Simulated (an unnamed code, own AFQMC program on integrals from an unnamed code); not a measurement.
**GaBNH+ (doublet): AFQMC on the coupled-cluster ladder, cc-pVDZ**

Aim: compute GaBNH+ (doublet) with auxiliary-field quantum Monte Carlo on the same integrals as coupled cluster, and set the energies side by side.

Method: cc-pVDZ, frozen cores; program: unnamed code, Gaussian basis, and an in-house AFQMC program on its integrals; all values are calculated.

Plan: PBE (unrestricted); r2SCAN (unrestricted); PBE0 (unrestricted); B3LYP (unrestricted); wB97M-V (unrestricted); B2PLYP (unrestricted); CCSD(T) on UHF; CCSDT(Q) on UHF; CCSD(T) on UHF; MP2 on UHF; PBE (unrestricted); r2SCAN (unrestricted); PBE0 (unrestricted); B3LYP (unrestricted); wB97M-V (unrestricted); B2PLYP (unrestricted); Phaseless AFQMC, CISD trial on UHF; Phaseless AFQMC, single-determinant trial on UHF; Free-projection AFQMC, CISD trial on UHF; CCSD(T) on natural orbitals of UHF; CCSDT(Q) on natural orbitals of UHF; Phaseless AFQMC, CISD trial on ROHF; Phaseless AFQMC, single-determinant trial on ROHF; Free-projection AFQMC, CISD trial on ROHF.

4 further runs of the same task are left out: 4 that didn't finish.

**1. The system**

The geometry is a PBE0/def2-TZVP stationary point (not a proven minimum) of the parent state, kept for this charge and spin. No spin-orbit coupling is included. The filled d shell of Ga may be among the frozen orbitals whatever the setting's name suggests; the logs give the count.

4 atoms, charge 1, spin multiplicity 2.

Atoms are counted from 1 here; the program's logs count them from 0.

Bond lengths: B1–Ga2 1.914 Å, B1–H4 1.182 Å, Ga2–N3 1.697 Å. Angles: Ga2–B1–H4 180.0°, B1–Ga2–N3 180.0°.

**2. PBE (unrestricted)**

in.yaml

```yaml
crystal:
  periodic: [false, false, false]
  atoms:
    - {symbol: B, position_ang: [0.000000, 0.000000, 1.085879]}
    - {symbol: Ga, position_ang: [0.000000, 0.000000, -0.828593]}
    - {symbol: N, position_ang: [0.000000, 0.000000, -2.525627]}
    - {symbol: H, position_ang: [0.000000, 0.000000, 2.268340]}
basis:
  gaussian: {orbitals: cc-pVDZ}
total_charge: 1
magnetization: {spin_polarized: true, initial_magnetization: 1}
hamiltonian: {xc: {name: PBE}}
output: {orbitals: {seedname: orbitals}}
```

The run is started by

```
$ dft run in.yaml --threads 1 --pin off --events-out ev --progress --plain --max-ram 1843MiB
```

Output, shortened:

```text
Functional definition: PBE
  name "PBE"
  cite "Perdew, Burke & Ernzerhof, Phys. Rev. Lett. 77, 3865 (1996) doi:10.1103/PhysRevLett.77.3865"
  parent pbe
[...]
788 factors; their error is unknown
[...]
mean field -54534.43651540 eV, -2004.1035771721 hartree, gradient 6.3e-6 eV, S^2 1.231521; 8 other end points of the search recorded, 0 dependent functions left out
reference -54534.43655108 eV, -2004.1035784833 hartree; 22, 21 occupied and 38, 39 virtual orbitals, 788 factors
Total energy: -54534.43655108 eV, -2004.1035784833 hartree
```

It took 6.5 s on 1 thread of AMD EPYC 9R45 (Zen 5), shared host; peak memory 0.32 GiB.

From the report: ⟨S²⟩ of the determinant 1.232 (pure doublet: 0.75).

**3. r2SCAN (unrestricted)**

Edit in.yaml of step 2 so:

```diff
@@ -11,3 +11,2 @@
 magnetization: {spin_polarized: true, initial_magnetization: 1}
-hamiltonian: {xc: {name: PBE}}
-output: {orbitals: {seedname: orbitals}}
+hamiltonian: {xc: {name: r2SCAN}}
```

Same command.

Output, shortened:

```text
Functional definition: r2SCAN
  name "r2SCAN"
  cite "Furness, Kaplan, Ning, Perdew & Sun, J. Phys. Chem. Lett. 11, 8208 (2020) doi:10.1021/acs.jpclett.0c02405"
  cite "Furness, Kaplan, Ning, Perdew & Sun, J. Phys. Chem. Lett. 11, 9248 (2020) doi:10.1021/acs.jpclett.0c03077"
  parent r2scan
[...]
788 factors; their error is unknown
[...]
mean field -54543.66174113 eV, -2004.4425979646 hartree, gradient 4.8e-5 eV, S^2 1.428607; 12 other end points of the search recorded, 0 dependent functions left out
reference -54543.66175503 eV, -2004.4425984757 hartree; 22, 21 occupied and 38, 39 virtual orbitals, 788 factors
Total energy: -54543.66175503 eV, -2004.4425984757 hartree
```

Run time: 13 s. Hardware: 1 thread of AMD EPYC 9R45 (Zen 5), shared host; peak memory 0.32 GiB.

From the report: ⟨S²⟩ of the determinant 1.429 (pure doublet: 0.75). The determinant is far from a pure spin state, so its energy mixes those of several spin states (harmless only where they are near-degenerate, as at dissociation).

**4. PBE0 (unrestricted)**

Edit in.yaml of step 3 so:

```diff
@@ -11,2 +11,3 @@
 magnetization: {spin_polarized: true, initial_magnetization: 1}
-hamiltonian: {xc: {name: r2SCAN}}
+hamiltonian: {xc: {name: PBE0}}
+output: {orbitals: {seedname: orbitals}}
```

Launched as before.

Output, shortened:

```text
Functional definition: PBE0
  name "PBE0"
  cite "Adamo & Barone, J. Chem. Phys. 110, 6158 (1999) doi:10.1063/1.478522"
  cite "Perdew, Burke & Ernzerhof, Phys. Rev. Lett. 77, 3865 (1996) doi:10.1103/PhysRevLett.77.3865"
  parent pbe
[...]
637 factors; integrals over basis functions are off by at most 9.4e-4 eV
[...]
mean field -54535.60608263 eV, -2004.1465579752 hartree, gradient 2.1e-5 eV, S^2 1.510204; 10 other end points of the search recorded, 0 dependent functions left out
reference -54535.60610979 eV, -2004.1465589733 hartree; 22, 21 occupied and 38, 39 virtual orbitals, 637 factors
Total energy: -54535.60610979 eV, -2004.1465589733 hartree
```

It took 6.5 s on 1 thread of AMD EPYC 9R45 (Zen 5), shared host; peak memory 0.32 GiB.

From the report: ⟨S²⟩ of the determinant 1.510 (pure doublet: 0.75). The determinant is far from a pure spin state, so its energy mixes those of several spin states (harmless only where they are near-degenerate, as at dissociation).

**5. B3LYP (unrestricted)**

Edit in.yaml of step 4 so:

```diff
@@ -11,3 +11,2 @@
 magnetization: {spin_polarized: true, initial_magnetization: 1}
-hamiltonian: {xc: {name: PBE0}}
-output: {orbitals: {seedname: orbitals}}
+hamiltonian: {xc: {name: B3LYP}}
```

The command is unchanged.

Output, shortened:

```text
Functional definition: B3LYP
  name "B3LYP"
  cite "Stephens, Devlin, Chabalowski & Frisch, J. Phys. Chem. 98, 11623 (1994) doi:10.1021/j100096a001"
  cite "Becke, Phys. Rev. A 38, 3098 (1988) doi:10.1103/PhysRevA.38.3098"
  cite "Lee, Yang & Parr, Phys. Rev. B 37, 785 (1988) doi:10.1103/PhysRevB.37.785"
  cite "Vosko, Wilk & Nusair, Can. J. Phys. 58, 1200 (1980) doi:10.1139/p80-159"
[...]
637 factors; integrals over basis functions are off by at most 9.4e-4 eV
[...]
mean field -54546.65202696 eV, -2004.5524889420 hartree, gradient 3.4e-5 eV, S^2 1.421355; 11 other end points of the search recorded, 0 dependent functions left out
reference -54546.65223323 eV, -2004.5524965225 hartree; 22, 21 occupied and 38, 39 virtual orbitals, 637 factors
Total energy: -54546.65223323 eV, -2004.5524965225 hartree
```

Wall time 6.5 s (1 thread of AMD EPYC 9R45 (Zen 5), shared host); peak memory 0.32 GiB.

From the report: ⟨S²⟩ of the determinant 1.421 (pure doublet: 0.75). The determinant is far from a pure spin state, so its energy mixes those of several spin states (harmless only where they are near-degenerate, as at dissociation).

**6. wB97M-V (unrestricted)**

Edit in.yaml of step 5 so:

```diff
@@ -11,2 +11,3 @@
 magnetization: {spin_polarized: true, initial_magnetization: 1}
-hamiltonian: {xc: {name: B3LYP}}
+hamiltonian: {xc: {name: wB97M-V}}
+output: {orbitals: {seedname: orbitals}}
```

Launched as before.

Output, shortened:

```text
Functional definition: wB97M-V
  name "wB97M-V"
  cite "Mardirossian & Head-Gordon, J. Chem. Phys. 144, 214110 (2016) doi:10.1063/1.4952647"
  cite "Becke, J. Chem. Phys. 107, 8554 (1997) doi:10.1063/1.475007"
  cite "Vydrov & Van Voorhis, J. Chem. Phys. 133, 244103 (2010) doi:10.1063/1.3521275"
  # Of w^i u^j: cxij and so on, Table III.
[...]
  gx(w, u) = 1 - cx + cx01*u + cx10*w
[...]
637 factors; integrals over basis functions are off by at most 9.4e-4 eV
177 factors; integrals over basis functions are off by at most 7.6e-6 eV
[...]
mean field -54541.50258372 eV, -2004.3632503935 hartree, gradient 1.1e-5 eV, S^2 1.543891; 5 other end points of the search recorded, 0 dependent functions left out
reference -54541.50262454 eV, -2004.3632518934 hartree; 22, 21 occupied and 38, 39 virtual orbitals, 637 factors
Total energy: -54541.50262454 eV, -2004.3632518934 hartree
```

It took 14 s on 1 thread of AMD EPYC 9R45 (Zen 5), shared host; peak memory 0.32 GiB.

From the report: ⟨S²⟩ of the determinant 1.544 (pure doublet: 0.75). The determinant is far from a pure spin state, so its energy mixes those of several spin states (harmless only where they are near-degenerate, as at dissociation).

**7. B2PLYP (unrestricted)**

Edit in.yaml of step 6 so:

```diff
@@ -11,3 +11,3 @@
 magnetization: {spin_polarized: true, initial_magnetization: 1}
-hamiltonian: {xc: {name: wB97M-V}}
-output: {orbitals: {seedname: orbitals}}
+hamiltonian: {xc: {name: B2PLYP}}
+correlation: {electrons: outside_noble_gas}
```

Same command.

Output, shortened:

```text
Functional definition: B2PLYP
  name "B2PLYP"
  cite "Grimme, J. Chem. Phys. 124, 034108 (2006) doi:10.1063/1.2148954"
  cite "Becke, Phys. Rev. A 38, 3098 (1988) doi:10.1103/PhysRevA.38.3098"
  cite "Lee, Yang & Parr, Phys. Rev. B 37, 785 (1988) doi:10.1103/PhysRevB.37.785"
[...]
637 factors; integrals over basis functions are off by at most 9.4e-4 eV
[...]
mean field -54529.82854886 eV, -2003.9342375252 hartree, gradient 2.7e-6 eV, S^2 1.639084; 10 other end points of the search recorded, 0 dependent functions left out
16 core orbitals not correlated: weight in the atoms' cores, before any rotation towards them, 0.844 or more for the frozen orbitals, at most 0.150 for the correlated occupied ones
reference -54529.82867955 eV, -2003.9342423281 hartree; 6, 5 occupied and 38, 39 virtual orbitals, 637 factors
second order -6.52993012 eV of doubles, -0.00000000 eV of singles
Total energy: -54531.59176068 eV, -2003.9990343646 hartree
```

It took 7.5 s on 1 thread of AMD EPYC 9R45 (Zen 5), shared host; peak memory 0.32 GiB.

From the report: ⟨S²⟩ of the determinant 1.639 (pure doublet: 0.75). The determinant is far from a pure spin state, so its energy mixes those of several spin states (harmless only where they are near-degenerate, as at dissociation).

**8. CCSD(T) on UHF**

Edit in.yaml of step 7 so:

```diff
@@ -11,3 +11,2 @@
 magnetization: {spin_polarized: true, initial_magnetization: 1}
-hamiltonian: {xc: {name: B2PLYP}}
-correlation: {electrons: outside_noble_gas}
+correlation: {method: ccsd_t, electrons: outside_noble_gas, hamiltonian_folder: ham}
```

Same command.

Output, shortened:

```text
Functional definition: HF
  name "HF"
  cite "Fock, Z. Phys. 61, 126 (1930) doi:10.1007/BF01340294"
  parent pbe
[...]
637 factors; integrals over basis functions are off by at most 9.4e-4 eV
[...]
mean field -54490.80352500 eV, -2002.5000943507 hartree, gradient 1.4e-6 eV, S^2 1.733343; 23 other end points of the search recorded, 0 dependent functions left out
[...]
16 core orbitals not correlated: weight in the atoms' cores, before any rotation towards them, 0.871 or more for the frozen orbitals, at most 0.125 for the correlated occupied ones
reference -54490.80352500 eV, -2002.5000943507 hartree; 6, 5 occupied and 38, 39 virtual orbitals, 637 factors
second order -4.95861555 eV of doubles, -0.00000000 eV of singles
cycle   1  -6.10652137 eV  change   -3.0e-6 eV  update   4.9e-6
perturbative correction -0.19175391 eV, -0.0070468264 hartree
Total energy: -54497.10180029 eV, -2002.7315516983 hartree
```

Wall time 15 s (1 thread of AMD EPYC 9R45 (Zen 5), shared host); peak memory 0.32 GiB.

From the report: ⟨S²⟩ of the determinant 1.733 (pure doublet: 0.75); correlation -6.2983 eV; T1 0.043; largest double amplitude 0.06. The determinant is far from a pure spin state, so its energy mixes those of several spin states (harmless only where they are near-degenerate, as at dissociation).

This run also writes the integrals to the folder ham.

**9. CCSDT(Q) on UHF**

Edit in.yaml of step 8 so:

```diff
@@ -11,2 +11,2 @@
 magnetization: {spin_polarized: true, initial_magnetization: 1}
-correlation: {method: ccsd_t, electrons: outside_noble_gas, hamiltonian_folder: ham}
+correlation: {method: ccsdt_q, electrons: outside_noble_gas}
```

The command is unchanged.

Output, shortened:

```text
Functional definition: HF
  name "HF"
  cite "Fock, Z. Phys. 61, 126 (1930) doi:10.1007/BF01340294"
  parent pbe
[...]
1119 factors; integrals over basis functions are off by at most 1.9e-7 eV
[...]
mean field -54490.80379732 eV, -2002.5001043580 hartree, gradient 1.6e-6 eV, S^2 1.733346; 23 other end points of the search recorded, 0 dependent functions left out
[...]
reference -54490.80379732 eV, -2002.5001043580 hartree; 6, 5 occupied and 38, 39 virtual orbitals, 1119 factors
second order -4.95862599 eV of doubles, -0.00000000 eV of singles
cycle   1  -5.70357101 eV  change   -7.4e-1 eV  update   8.5e-2
[...]
cycle  55  -6.43583594 eV  change    1.9e-7 eV  update   1.8e-7
perturbative correction -0.05226002 eV, -0.0019205205 hartree
Total energy: -54497.29189328 eV, -2002.7385374869 hartree
```

It took 55 s on 1 thread of AMD EPYC 9R45 (Zen 5), shared host; peak memory 0.69 GiB.

From the report: ⟨S²⟩ of the determinant 1.733 (pure doublet: 0.75); correlation -6.4881 eV; T1 0.077; largest double amplitude 0.25. The determinant is far from a pure spin state, so its energy mixes those of several spin states (harmless only where they are near-degenerate, as at dissociation).

**10. CCSD(T) on UHF**

Edit in.yaml of step 9 so:

```diff
@@ -8,5 +8,5 @@
 basis:
-  gaussian: {orbitals: cc-pVDZ}
+  gaussian: {orbitals: def2-TZVPP}
 total_charge: 1
 magnetization: {spin_polarized: true, initial_magnetization: 1}
-correlation: {method: ccsdt_q, electrons: outside_noble_gas}
+correlation: {method: ccsd_t, electrons: outside_noble_gas}
```

The command is unchanged.

Output, shortened:

```text
Functional definition: HF
  name "HF"
  cite "Fock, Z. Phys. 61, 126 (1930) doi:10.1007/BF01340294"
  parent pbe
[...]
789 factors; integrals over basis functions are off by at most 1.2e-3 eV
[...]
mean field -54492.37559122 eV, -2002.5578667185 hartree, gradient 1.2e-6 eV, S^2 1.737200; 25 other end points of the search recorded, 0 dependent functions left out
[...]
16 core orbitals not correlated: weight in the atoms' cores, before any rotation towards them, 0.836 or more for the frozen orbitals, at most 0.159 for the correlated occupied ones
reference -54492.37559122 eV, -2002.5578667185 hartree; 6, 5 occupied and 102, 103 virtual orbitals, 789 factors
second order -6.26656798 eV of doubles, -0.00000000 eV of singles
cycle   1  -7.35481664 eV  change   -4.5e-7 eV  update   4.9e-6
perturbative correction -0.28519922 eV, -0.0104808781 hartree
Total energy: -54500.01560708 eV, -2002.8386321227 hartree
```

Run time: 67 s. Hardware: 1 thread of AMD EPYC 9R45 (Zen 5), shared host; peak memory 0.95 GiB.

From the report: ⟨S²⟩ of the determinant 1.737 (pure doublet: 0.75); correlation -7.6400 eV; T1 0.040; largest double amplitude 0.05. The determinant is far from a pure spin state, so its energy mixes those of several spin states (harmless only where they are near-degenerate, as at dissociation).

**11. MP2 on UHF**

Edit in.yaml of step 10 so:

```diff
@@ -8,5 +8,5 @@
 basis:
-  gaussian: {orbitals: def2-TZVPP}
+  gaussian: {orbitals: "def2-QZVPP.json"}
 total_charge: 1
 magnetization: {spin_polarized: true, initial_magnetization: 1}
-correlation: {method: ccsd_t, electrons: outside_noble_gas}
+correlation: {method: mp2, electrons: outside_noble_gas}
```

Launched as before.

Output, shortened:

```text
Functional definition: HF
  name "HF"
  cite "Fock, Z. Phys. 61, 126 (1930) doi:10.1007/BF01340294"
  parent pbe
[...]
1481 factors; integrals over basis functions are off by at most 9.4e-4 eV
[...]
mean field -54493.56448567 eV, -2002.6015577836 hartree, gradient 1.8e-6 eV, S^2 1.736649; 16 other end points of the search recorded, 0 dependent functions left out
16 core orbitals not correlated: weight in the atoms' cores, before any rotation towards them, 0.834 or more for the frozen orbitals, at most 0.161 for the correlated occupied ones
reference -54493.56448567 eV, -2002.6015577836 hartree; 6, 5 occupied and 211, 212 virtual orbitals, 1481 factors
second order -6.75657566 eV of doubles, -0.00000000 eV of singles
Total energy: -54500.32106133 eV, -2002.8498573594 hartree
```

Wall time 69 s (1 thread of AMD EPYC 9R45 (Zen 5), shared host); peak memory 0.67 GiB.

From the report: ⟨S²⟩ of the determinant 1.737 (pure doublet: 0.75). The determinant is far from a pure spin state, so its energy mixes those of several spin states (harmless only where they are near-degenerate, as at dissociation).

(Part 1 of 3 ends here.)
